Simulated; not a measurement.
# C₄H₁₂Ge: single points with varied inputs, part 2 of 2

Gaussian basis; the settings change from run to run.

### 8 SPW92/aug-cc-pVTZ

Set apart from the defaults: unrestricted orbitals.

Contents of in.yaml:

```yaml
crystal:
  periodic: [false, false, false]
  atoms:
    - {symbol: C, position_ang: [-0.368674, 0.718124, -1.782430]}
    - {symbol: Ge, position_ang: [-0.001113, -0.000034, 0.002356]}
    - {symbol: C, position_ang: [1.898794, 0.228999, 0.419736]}
    - {symbol: C, position_ang: [-0.454039, -1.905108, 0.045564]}
    - {symbol: C, position_ang: [-1.080566, 0.957863, 1.326563]}
    - {symbol: H, position_ang: [-0.124740, 1.781440, -1.827636]}
    - {symbol: H, position_ang: [0.225680, 0.198549, -2.536732]}
    - {symbol: H, position_ang: [-1.423847, 0.598236, -2.036256]}
    - {symbol: H, position_ang: [2.125240, -0.164382, 1.412793]}
    - {symbol: H, position_ang: [2.173054, 1.285680, 0.399775]}
    - {symbol: H, position_ang: [2.519357, -0.299168, -0.306990]}
    - {symbol: H, position_ang: [-0.253470, -2.326577, 1.032642]}
    - {symbol: H, position_ang: [0.135400, -2.458069, -0.688589]}
    - {symbol: H, position_ang: [-1.511395, -2.054989, -0.181874]}
    - {symbol: H, position_ang: [-2.144965, 0.842594, 1.112181]}
    - {symbol: H, position_ang: [-0.890216, 0.572658, 2.330341]}
    - {symbol: H, position_ang: [-0.843597, 2.023682, 1.318655]}
basis:
  gaussian: {orbitals: aug-cc-pVTZ}
magnetization: {spin_polarized: true, initial_magnetization: 0}
hamiltonian: {xc: {name: SPW92}}
output: {forces: true}
```

Command:

```bash
$ dft run in.yaml --threads 2 --pin off --events-out ev --progress --plain --max-ram 32768MiB --backend cuda --devices 0, --max-vram 18GiB
```

The log of the run, cut to the lines that bear on the results:

```text
Functional definition: SPW92
  name "SPW92"
  cite "Dirac, Proc. Camb. Phil. Soc. 26, 376 (1930) doi:10.1017/S0305004100016108"
  cite "Slater, Phys. Rev. 81, 385 (1951) doi:10.1103/PhysRev.81.385"
  cite "Perdew & Wang, Phys. Rev. B 45, 13244 (1992) doi:10.1103/PhysRevB.45.13244"
[...]
1991 factors; their error is unknown
[...]
mean field -60737.66567863 eV, -2232.0680442213 hartree, gradient 1.4e-5 eV, S^2 0.000000; 0 other end points of the search recorded, 0 dependent functions left out
[...]
reference -60737.66575753 eV, -2232.0680471205 hartree; 34, 34 occupied and 485, 485 virtual orbitals, 1991 factors
Total energy: -60737.66575753 eV, -2232.0680471205 hartree
Atom 0 at    -0.368674     0.718124    -1.782430 Å, force     0.090145    -0.176348     0.438238 eV/Å
Atom 1 at    -0.001113    -0.000034     0.002356 Å, force    -0.000011    -0.000013    -0.000002 eV/Å
[...]
Atom 7 at    -1.423847     0.598236    -2.036256 Å, force    -0.264006    -0.043426    -0.033249 eV/Å
Atom 8 at     2.125240    -0.164382     1.412793 Å, force     0.024286    -0.104976     0.247230 eV/Å
Atom 9 at     2.173054     1.285680     0.399775 Å, force     0.036484     0.266822    -0.012519 eV/Å
Atom 10 at     2.519357    -0.299168    -0.306990 Å, force     0.125295    -0.139426    -0.193830 eV/Å
Atom 11 at    -0.253470    -2.326577     1.032642 Å, force     0.059341    -0.074121     0.252409 eV/Å
Atom 12 at     0.135400    -2.458069    -0.688589 Å, force     0.159346    -0.107909    -0.188975 eV/Å
Atom 13 at    -1.511395    -2.054989    -0.181874 Å, force    -0.262974    -0.004576    -0.059194 eV/Å
Atom 14 at    -2.144965     0.842594     1.112181 Å, force    -0.253693    -0.046580    -0.078530 eV/Å
Atom 15 at    -0.890216     0.572658     2.330341 Å, force     0.068000    -0.115888     0.233832 eV/Å
Atom 16 at    -0.843597     2.023682     1.318655 Å, force     0.080016     0.256286    -0.025571 eV/Å
Dipole moment:     0.000004    -0.000001    -0.000001 e Å
```

It took 13 s on 1 × H100 (card shared with other runs) with 2 threads of AMD EPYC 7R13, shared host; peak host memory 1.1 GiB.

Largest force 0.481 eV/Å, dipole 0.00 D, ⟨S²⟩ 0.000.

### 9 r2SCAN50/def2-TZVP

This run has relativity set to none, the search for lower states set to off.

in.yaml, as its differences from that of step 8:

```diff
@@ -21,5 +21,4 @@
 basis:
-  gaussian: {orbitals: aug-cc-pVTZ}
-magnetization: {spin_polarized: true, initial_magnetization: 0}
-hamiltonian: {xc: {name: SPW92}}
-output: {forces: true}
+  gaussian: {orbitals: def2-TZVP}
+hamiltonian: {xc: {name: r2SCAN50}, pseudopotentials: {relativity: none}}
+scf: {lower_state_search: off}
```

Command:

```bash
$ dft run in.yaml --threads 2 --pin off --events-out ev --progress --plain --max-ram 32768MiB --backend cpu
```

The log of the run, cut to the lines that bear on the results:

```text
Functional definition: r2SCAN50
  name "r2SCAN50"
  cite "Bursch, Neugebauer, Ehlert & Grimme, J. Chem. Phys. 156, 134105 (2022) doi:10.1063/5.0086040"
  cite "Furness, Kaplan, Ning, Perdew & Sun, J. Phys. Chem. Lett. 11, 8208 (2020) doi:10.1021/acs.jpclett.0c02405"
  cite "Furness, Kaplan, Ning, Perdew & Sun, J. Phys. Chem. Lett. 11, 9248 (2020) doi:10.1021/acs.jpclett.0c03077"
  parent r2scan
[...]
1872 factors; their error is unknown
[...]
mean field -60860.29056882 eV, -2236.5744258176 hartree, gradient 7.6e-6 eV, S^2 0.000000; 0 other end points of the search recorded, 0 dependent functions left out
reference -60860.29057736 eV, -2236.5744261314 hartree; 34, 34 occupied and 210, 210 virtual orbitals, 1872 factors
Total energy: -60860.29057736 eV, -2236.5744261314 hartree
Checks for a lower state left out: stability, starts, cluster_reference, orbital_swaps, neighbouring_geometries, increment
```

Wall time 6 s (2 threads of AMD EPYC 7R13, shared host); peak memory 0.62 GiB.

### 10 wB97/def2-SVPD

This run has a grid of angular degree 47.

in.yaml, as its differences from that of step 9:

```diff
@@ -21,4 +21,4 @@
 basis:
-  gaussian: {orbitals: def2-TZVP}
-hamiltonian: {xc: {name: r2SCAN50}, pseudopotentials: {relativity: none}}
-scf: {lower_state_search: off}
+  gaussian: {orbitals: def2-SVPD, final_grid: {core_spheres: 20, valence_spheres: 16, degree: 47}}
+hamiltonian: {xc: {name: wB97}}
+output: {forces: true}
```

Launched as before.

The log of the run, cut to the lines that bear on the results:

```text
Functional definition: wB97
  name "wB97"
  cite "Chai & Head-Gordon, J. Chem. Phys. 128, 084106 (2008) doi:10.1063/1.2834918"
  cite "Becke, J. Chem. Phys. 107, 8554 (1997) doi:10.1063/1.475007"
[...]
  # The coefficients of nought are those of the uniform gas.
[...]
      + integral(e_c_pw_opposite_spin*poly(b97_u_opposite, 1, cos1, cos2, cos3, cos4))
1853 factors; their error is unknown
881 factors; integrals over basis functions are off by at most 4.1e-6 eV
[...]
mean field -60856.39729704 eV, -2236.4313507187 hartree, gradient 3.3e-5 eV, S^2 0.000000; 0 other end points of the search recorded, 0 dependent functions left out
[...]
reference -60856.39728265 eV, -2236.4313501898 hartree; 34, 34 occupied and 180, 180 virtual orbitals, 1853 factors
Total energy: -60856.39728265 eV, -2236.4313501898 hartree
[...]
Atom 7 at    -1.423847     0.598236    -2.036256 Å, force    -0.304461    -0.026481    -0.091128 eV/Å
Atom 8 at     2.125240    -0.164382     1.412793 Å, force     0.084665    -0.109622     0.287340 eV/Å
Atom 9 at     2.173054     1.285680     0.399775 Å, force     0.098215     0.303389    -0.001279 eV/Å
Atom 10 at     2.519357    -0.299168    -0.306990 Å, force     0.196876    -0.147994    -0.202632 eV/Å
Atom 11 at    -0.253470    -2.326577     1.032642 Å, force     0.052197    -0.140185     0.281725 eV/Å
Atom 12 at     0.135400    -2.458069    -0.688589 Å, force     0.163253    -0.177715    -0.208653 eV/Å
Atom 13 at    -1.511395    -2.054989    -0.181874 Å, force    -0.305904    -0.062931    -0.064424 eV/Å
Atom 14 at    -2.144965     0.842594     1.112181 Å, force    -0.314610    -0.022602    -0.047080 eV/Å
Atom 15 at    -0.890216     0.572658     2.330341 Å, force     0.042726    -0.099715     0.299972 eV/Å
Atom 16 at    -0.843597     2.023682     1.318655 Å, force     0.056164     0.313789     0.011845 eV/Å
Dipole moment:     0.000005    -0.000001    -0.000001 e Å
```

Run time: 13 s. Hardware: 2 threads of AMD EPYC 7R13, shared host; peak memory 0.62 GiB.

Largest force 0.501 eV/Å, dipole 0.00 D.

### 11 All runs side by side

```csv
level,charge,multiplicity,geometry,functions,energy (eV),time
wB97X/aug-cc-pVTZ,0,1,relaxed,519,-60866.228,18 s
SVWN5/def2-TZVPD,0,1,relaxed,310,-60737.131,12 s
B97M-V/pcseg-2,0,1,shaken,331,-60844.753,15 s
SVWN5/aug-cc-pVDZ,-1,2,relaxed,236,-60734.324,17 s
BHLYP/6-31G,0,1,shaken,89,-60833.839,5.5 s
HF/cc-pVDZ,1,2,relaxed,143,-60775.989,17 s
SPW92/aug-cc-pVTZ,0,1,relaxed,519,-60737.666,13 s
r2SCAN50/def2-TZVP,0,1,relaxed,244,-60860.291,6 s
wB97/def2-SVPD,0,1,relaxed,214,-60856.397,13 s
```

### 12 Outcome

This closing draws on all 2 parts.

| quantity | value |
| --- | --- |
| runs | 9 |
| quickest | BHLYP/6-31G, 5.5 s |
| slowest | wB97X/aug-cc-pVTZ, 18 s |
| spread of total energies, same state and geometry | 129.1 eV |
| dipole, same state and geometry | 0.00 to 0.00 D |

**Reading.** Run time spans a factor of 3, from BHLYP/6-31G to wB97X/aug-cc-pVTZ. The jobs differ in tasks and options as well as level. Total energies at one charge and spin differ by 129 eV between levels, so only differences within one level mean anything. At the PBE0-D4/def2-TZVP geometry and in the same state, runs without warnings or point charges leave forces up to 0.52 eV/Å (SVWN5/def2-TZVPD), against 40.2 eV/Å where the atoms were moved.
